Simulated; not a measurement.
# C2H7FGaNO: one molecule under many settings, part 2 of 2

Gaussian basis; the settings change from run to run. Earlier steps stand in the parts before.

## 7. RPBE/def2-mTZVP

Set apart from the defaults: multiplicity 3, finite nuclei, the search for lower states set to light.

in.yaml reads:

```yaml
crystal:
  periodic: [false, false, false]
  atoms:
    - {symbol: C, position_ang: [0.289641, -2.067269, 0.179350]}
    - {symbol: C, position_ang: [1.085710, -0.788286, 0.235685]}
    - {symbol: F, position_ang: [1.603836, -0.557749, -1.051771]}
    - {symbol: O, position_ang: [0.367342, 0.297411, 0.628357]}
    - {symbol: Ga, position_ang: [-0.714919, 1.182341, -0.518066]}
    - {symbol: N, position_ang: [-1.145140, 2.780409, 0.193796]}
    - {symbol: H, position_ang: [0.918866, -2.899748, -0.139017]}
    - {symbol: H, position_ang: [-0.536524, -1.959930, -0.528073]}
    - {symbol: H, position_ang: [-0.117128, -2.285593, 1.167874]}
    - {symbol: H, position_ang: [1.963883, -0.886162, 0.886326]}
    - {symbol: H, position_ang: [-1.242454, 0.604531, -1.851033]}
    - {symbol: H, position_ang: [-1.729918, 3.462500, -0.254930]}
    - {symbol: H, position_ang: [-0.743205, 3.117534, 1.051502]}
basis:
  gaussian: {orbitals: def2-mTZVP, nuclear_model: gaussian}
magnetization: {spin_polarized: true, initial_magnetization: 2}
hamiltonian: {xc: {name: RPBE}}
scf: {lower_state_search: light}
output: {forces: true}
```

Started as:

```sh
$ dft run in.yaml --threads 2 --pin off --events-out ev --progress --plain --max-ram 32768MiB --backend cpu
```

Standard output (excerpt; [...] marks lines left out):

```text
Functional definition: RPBE
  name "RPBE"
  cite "Hammer, Hansen & Nørskov, Phys. Rev. B 59, 7413 (1999) doi:10.1103/PhysRevB.59.7413"
  cite "Perdew, Burke & Ernzerhof, Phys. Rev. Lett. 77, 3865 (1996) doi:10.1103/PhysRevLett.77.3865"
[...]
1484 factors; their error is unknown
[...]
mean field -60816.49782448 eV, -2234.9650721469 hartree, gradient 2.0e-5 eV, S^2 2.005269; 6 other end points of the search recorded, 0 dependent functions left out
[...]
reference -60816.49787707 eV, -2234.9650740797 hartree; 38, 36 occupied and 119, 121 virtual orbitals, 1484 factors
Total energy: -60816.49787707 eV, -2234.9650740797 hartree
Atom 0 at     0.289641    -2.067269     0.179350 Å, force    -0.513178    -0.562855     0.199172 eV/Å
Atom 1 at     1.085710    -0.788286     0.235685 Å, force     0.325948     0.543259    -0.327046 eV/Å
[...]
Atom 3 at     0.367342     0.297411     0.628357 Å, force     0.828517    -0.751763     1.829570 eV/Å
Atom 4 at    -0.714919     1.182341    -0.518066 Å, force    -0.614844    -1.859166    -3.109787 eV/Å
Atom 5 at    -1.145140     2.780409     0.193796 Å, force    -0.622372     1.953156     1.427674 eV/Å
Atom 6 at     0.918866    -2.899748    -0.139017 Å, force     0.268668    -0.122758    -0.044941 eV/Å
Atom 7 at    -0.536524    -1.959930    -0.528073 Å, force    -0.178815     0.084052    -0.090756 eV/Å
Atom 8 at    -0.117128    -2.285593     1.167874 Å, force    -0.144650    -0.109105     0.231744 eV/Å
Atom 9 at     1.963883    -0.886162     0.886326 Å, force     0.301945    -0.058772     0.329017 eV/Å
Atom 10 at    -1.242454     0.604531    -1.851033 Å, force    -0.041516    -0.006803    -0.132735 eV/Å
Atom 11 at    -1.729918     3.462500    -0.254930 Å, force    -0.420393     0.540898    -0.289866 eV/Å
Atom 12 at    -0.743205     3.117534     1.051502 Å, force     0.330727     0.471426     0.568554 eV/Å
Dipole moment:    -0.082659     0.298590     0.612417 e Å
```

It took 17 s on 2 threads of AMD EPYC 7R13, shared host.

Largest force 3.675 eV/Å, dipole 3.30 D, ⟨S²⟩ 2.005.

## 8. wB97X-V/6-31G

Set apart from the defaults: coordinates scaled by 1.05.

in.yaml reads:

```yaml
crystal:
  periodic: [false, false, false]
  atoms:
    - {symbol: C, position_ang: [0.304123, -2.170632, 0.188317]}
    - {symbol: C, position_ang: [1.139995, -0.827700, 0.247469]}
    - {symbol: F, position_ang: [1.684028, -0.585636, -1.104360]}
    - {symbol: O, position_ang: [0.385709, 0.312282, 0.659775]}
    - {symbol: Ga, position_ang: [-0.750665, 1.241458, -0.543969]}
    - {symbol: N, position_ang: [-1.202397, 2.919430, 0.203486]}
    - {symbol: H, position_ang: [0.964809, -3.044735, -0.145967]}
    - {symbol: H, position_ang: [-0.563350, -2.057926, -0.554477]}
    - {symbol: H, position_ang: [-0.122984, -2.399873, 1.226268]}
    - {symbol: H, position_ang: [2.062077, -0.930470, 0.930642]}
    - {symbol: H, position_ang: [-1.304577, 0.634757, -1.943585]}
    - {symbol: H, position_ang: [-1.816414, 3.635625, -0.267676]}
    - {symbol: H, position_ang: [-0.780365, 3.273411, 1.104077]}
basis:
  gaussian: {orbitals: 6-31G}
hamiltonian: {xc: {name: wB97X-V}}
```

Launched as before.

Standard output (excerpt; [...] marks lines left out):

```text
Functional definition: wB97X-V
  name "wB97X-V"
  cite "Mardirossian & Head-Gordon, Phys. Chem. Chem. Phys. 16, 9904 (2014) doi:10.1039/C3CP54374A"
  cite "Becke, J. Chem. Phys. 107, 8554 (1997) doi:10.1063/1.475007"
  cite "Vydrov & Van Voorhis, J. Chem. Phys. 133, 244103 (2010) doi:10.1063/1.3521275"
[...]
      + integral(e_c_pw_opposite_spin*poly(b97_u_opposite, cos0, cos1)) + vv10(b, c)
1014 factors; integrals over basis functions are off by at most 4.2e-4 eV
346 factors; integrals over basis functions are off by at most 4.0e-6 eV
[...]
mean field -60802.16322250 eV, -2234.4382852404 hartree, gradient 4.6e-5 eV, S^2 0.000000; 0 other end points of the search recorded, 0 dependent functions left out
reference -60802.16321994 eV, -2234.4382851463 hartree; 37, 37 occupied and 51, 51 virtual orbitals, 1014 factors
Total energy: -60802.16321994 eV, -2234.4382851463 hartree
```

Wall time 7 s (2 threads of AMD EPYC 7R13, shared host).

## 9. wB97X/aug-cc-pVDZ

Set apart from the defaults: multiplicity 3, relativity set to none.

in.yaml reads:

```yaml
crystal:
  periodic: [false, false, false]
  atoms:
    - {symbol: C, position_ang: [0.289641, -2.067269, 0.179350]}
    - {symbol: C, position_ang: [1.085710, -0.788286, 0.235685]}
    - {symbol: F, position_ang: [1.603836, -0.557749, -1.051771]}
    - {symbol: O, position_ang: [0.367342, 0.297411, 0.628357]}
    - {symbol: Ga, position_ang: [-0.714919, 1.182341, -0.518066]}
    - {symbol: N, position_ang: [-1.145140, 2.780409, 0.193796]}
    - {symbol: H, position_ang: [0.918866, -2.899748, -0.139017]}
    - {symbol: H, position_ang: [-0.536524, -1.959930, -0.528073]}
    - {symbol: H, position_ang: [-0.117128, -2.285593, 1.167874]}
    - {symbol: H, position_ang: [1.963883, -0.886162, 0.886326]}
    - {symbol: H, position_ang: [-1.242454, 0.604531, -1.851033]}
    - {symbol: H, position_ang: [-1.729918, 3.462500, -0.254930]}
    - {symbol: H, position_ang: [-0.743205, 3.117534, 1.051502]}
basis:
  gaussian: {orbitals: aug-cc-pVDZ}
magnetization: {spin_polarized: true, initial_magnetization: 2}
hamiltonian: {xc: {name: wB97X}, pseudopotentials: {relativity: none}}
```

Launched as before.

Standard output (excerpt; [...] marks lines left out):

```text
Functional definition: wB97X
  name "wB97X"
  cite "Chai & Head-Gordon, J. Chem. Phys. 128, 084106 (2008) doi:10.1063/1.2834918"
  cite "Becke, J. Chem. Phys. 107, 8554 (1997) doi:10.1063/1.475007"
[...]
  # The coefficients of nought are those of the uniform gas.
[...]
      + exact_x_lr(omega)
[...]
      + integral(e_c_pw_opposite_spin*poly(b97_u_opposite, 1, cos1, cos2, cos3, cos4))
1990 factors; their error is unknown
794 factors; integrals over basis functions are off by at most 5.1e-6 eV
[...]
mean field -60815.21117278 eV, -2234.9177885689 hartree, gradient 9.5e-6 eV, S^2 2.008233; 6 other end points of the search recorded, 0 dependent functions left out
reference -60815.21113982 eV, -2234.9177873576 hartree; 38, 36 occupied and 176, 178 virtual orbitals, 1990 factors
Total energy: -60815.21113982 eV, -2234.9177873576 hartree
```

It took 1.9 min on 2 threads of AMD EPYC 7R13, shared host; peak memory 2.2 GiB.

⟨S²⟩ 2.008.

## 10. RPA/def2-TZVPP

Options: multiplicity 3, atoms shaken by 0.08 Å.

in.yaml reads:

```yaml
crystal:
  periodic: [false, false, false]
  atoms:
    - {symbol: C, position_ang: [0.136884, -2.135239, 0.080016]}
    - {symbol: C, position_ang: [1.092208, -0.800115, 0.304035]}
    - {symbol: F, position_ang: [1.518624, -0.604272, -1.074296]}
    - {symbol: O, position_ang: [0.422020, 0.274276, 0.581042]}
    - {symbol: Ga, position_ang: [-0.594589, 1.167076, -0.545670]}
    - {symbol: N, position_ang: [-1.180879, 2.745088, 0.298425]}
    - {symbol: H, position_ang: [0.796982, -2.865301, -0.099973]}
    - {symbol: H, position_ang: [-0.515544, -1.969570, -0.467051]}
    - {symbol: H, position_ang: [-0.020577, -2.395295, 1.232343]}
    - {symbol: H, position_ang: [1.854752, -0.923693, 0.862131]}
    - {symbol: H, position_ang: [-1.224057, 0.554178, -1.697208]}
    - {symbol: H, position_ang: [-1.742437, 3.503721, -0.203579]}
    - {symbol: H, position_ang: [-0.716834, 3.056520, 1.164035]}
basis:
  gaussian: {orbitals: def2-TZVPP}
magnetization: {spin_polarized: true, initial_magnetization: 2}
hamiltonian: {xc: {name: HF}}
correlation: {method: rpa}
```

Started as:

```sh
$ dft run in.yaml --threads 2 --pin off --events-out ev --progress --plain --max-ram 32768MiB --backend cuda --devices 0, --max-vram 18GiB
```

Standard output:

```text
Functional definition: HF
  name "HF"
  cite "Fock, Z. Phys. 61, 126 (1930) doi:10.1007/BF01340294"
  parent pbe
  exchange = exact_x
  correlation = 0
1839 factors; integrals over basis functions are off by at most 1.0e-3 eV
mean field evaluation 1: about -60721.5556 eV, gradient 3.3e1 eV
mean field evaluation 2: about -60721.5671 eV, gradient 3.3e1 eV
mean field evaluation 4: about -60728.0209 eV, gradient 4.9e0 eV
mean field evaluation 8: about -60728.6496 eV, gradient 5.7e-1 eV
mean field evaluation 16: about -60728.6861 eV, gradient 1.5e-4 eV
mean field evaluation 32: about -60724.2795 eV, gradient 5.0e0 eV
mean field -60728.68614471 eV, -2231.7380524363 hartree, gradient 2.9e-6 eV, S^2 2.014526; 5 other end points of the search recorded, 0 dependent functions left out
14 core orbitals not correlated: weight in the atoms' cores, before any rotation towards them, 1.000 or more for the frozen orbitals, at most 0.000 for the correlated occupied ones
reference -60728.68614471 eV, -2231.7380524363 hartree; 24, 22 occupied and 263, 265 virtual orbitals, 1839 factors
Total energy: -60767.89082222 eV, -2233.1787977609 hartree
```

It took 11 s on 1 × H100 (card shared with other runs) with 2 threads of AMD EPYC 7R13, shared host; peak host memory 1.4 GiB.

⟨S²⟩ 2.015.

## 11. The runs in one table

| level | charge | multiplicity | geometry | functions | energy (eV) | time |
| --- | --- | --- | --- | --- | --- | --- |
| r2SCANh/def2-SVPD | 0 | 1 | shaken | 200 | -60800.414 | 10 s |
| LC-wPBE/def2-SVPD | 0 | 1 | relaxed | 200 | -60797.828 | 4.3 s |
| wPBEh/cc-pVDZ | 0 | 1 | relaxed | 132 | -60805.547 | 12 s |
| SVWN5/def2-SVPD | 1 | 2 | relaxed | 200 | -61068.418 | 24 s |
| B2GP-PLYP/STO-3G | 1 | 2 | shaken | 50 | -60059.604 | 13 s |
| RPBE/def2-mTZVP | 0 | 3 | relaxed | 157 | -60816.498 | 17 s |
| wB97X-V/6-31G | 0 | 1 | scaled | 88 | -60802.163 | 7 s |
| wB97X/aug-cc-pVDZ | 0 | 3 | relaxed | 214 | -60815.211 | 1.9 min |
| RPA/def2-TZVPP | 0 | 3 | shaken | 301 | -60767.891 | 11 s |

## 12. Outcome

This closing draws on all 2 parts.

| quantity | value |
| --- | --- |
| runs | 9 |
| quickest | LC-wPBE/def2-SVPD, 4.3 s |
| slowest | wB97X/aug-cc-pVDZ, 1.9 min |
| spread of total energies, same state and geometry | 7.7 eV |

What this shows: wB97X/aug-cc-pVDZ took 27 times as long as LC-wPBE/def2-SVPD. The jobs differ in tasks and options as well as level. Total energies at one charge and spin differ by 8 eV between levels, so only differences within one level mean anything. At the PBE0-D4/def2-TZVP geometry and in the same state, runs without warnings or point charges leave forces up to 0.38 eV/Å (wPBEh/cc-pVDZ), against 14.3 eV/Å where the atoms were moved.
